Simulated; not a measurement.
**LiMnSe2: convergence with smearing width**

The system is LiMnSe2.

```
Se Mn Li
1.0
     3.99342    0.00000    0.00000
    -1.99671    3.45840    0.00000
     0.00000    0.00000    6.57119
Se Mn Li
2 1 1
Direct
  0.66667 0.33333 0.49326
  0.33333 0.66667 0.99060
  0.33333 0.66667 0.34165
  0.00000 0.00000 0.82270
```

The cell comes from a database or a generator and needn't be the stable form of this composition.

| Property | Result |
| --- | --- |
| Program | unnamed code |
| Task | convergence study |
| Functional | r2SCAN |
| Potentials or basis | JTH PAW |
| Cutoff | 1290 eV (not typed: the program's choice for these potentials) |
| k mesh | 7 × 7 × 4 |
| Occupations | fermi-dirac, width 0.3 eV |
| Spin | collinear spin, ferromagnetic start |
| Starting moments | [0.0, 0.0, 4.0, 0.0] μB |

These are the settings of the first run; the series varies smearing width, with any setting tied to it.

Hardware: 2 threads of AMD EPYC 9R45 96-Core Processor (Zen 5) (shared host).

| smearing width | energy less the tightest run, at zero smearing (meV/atom) | pressure (GPa) | largest force (eV/Å) | absolute moment (μB) | SCF cycles | CPU time (s) | peak memory (GiB) |
| --- | --- | --- | --- | --- | --- | --- | --- |
| 0.3 eV | -4.32 | 0.80 | 0.453 | 4.66 | 18 | 63 | 2.3 |
| 0.2 eV | -1.28 | 0.56 | 0.373 | 4.73 | 18 | 67 | 2.3 |
| 0.15 eV | -0.32 | 0.46 | 0.342 | 4.76 | 18 | 69 | 2.3 |
| 0.1 eV | 0.10 | 0.38 | 0.318 | 4.78 | 17 | 59 | 2.3 |
| 0.05 eV | 0.01 | 0.32 | 0.303 | 4.79 | 16 | 56 | 2.3 |
| 0.025 eV | -0.02 | 0.30 | 0.298 | 4.79 | 16 | 61 | 2.3 |
| 0.01 eV | 0.00 | 0.30 | 0.290 | 4.79 | 16 | 57 | 2.3 |
| 0.005 eV | 0.00 | 0.30 | 0.287 | 4.79 | 15 | 54 | 2.3 |

Against the tightest run, the energy stays within 1 meV/atom from 0.15 eV on; the pressure stays within 0.1 GPa from 0.1 eV on; the largest force stays within 0.005 eV/Å from 0.01 eV on; the absolute moment stays within 0.02 μB from 0.1 eV on. Narrower smearing needs a denser k mesh, so at a fixed mesh the narrowest width isn't the most accurate. The tightest run that finished is the yardstick and may itself not be fully converged.

Caveat, for the tightest run too: the magnetic or orbital state may not be the lowest; a cell with one magnetic atom can't hold antiferromagnetic order, which such compounds often take.
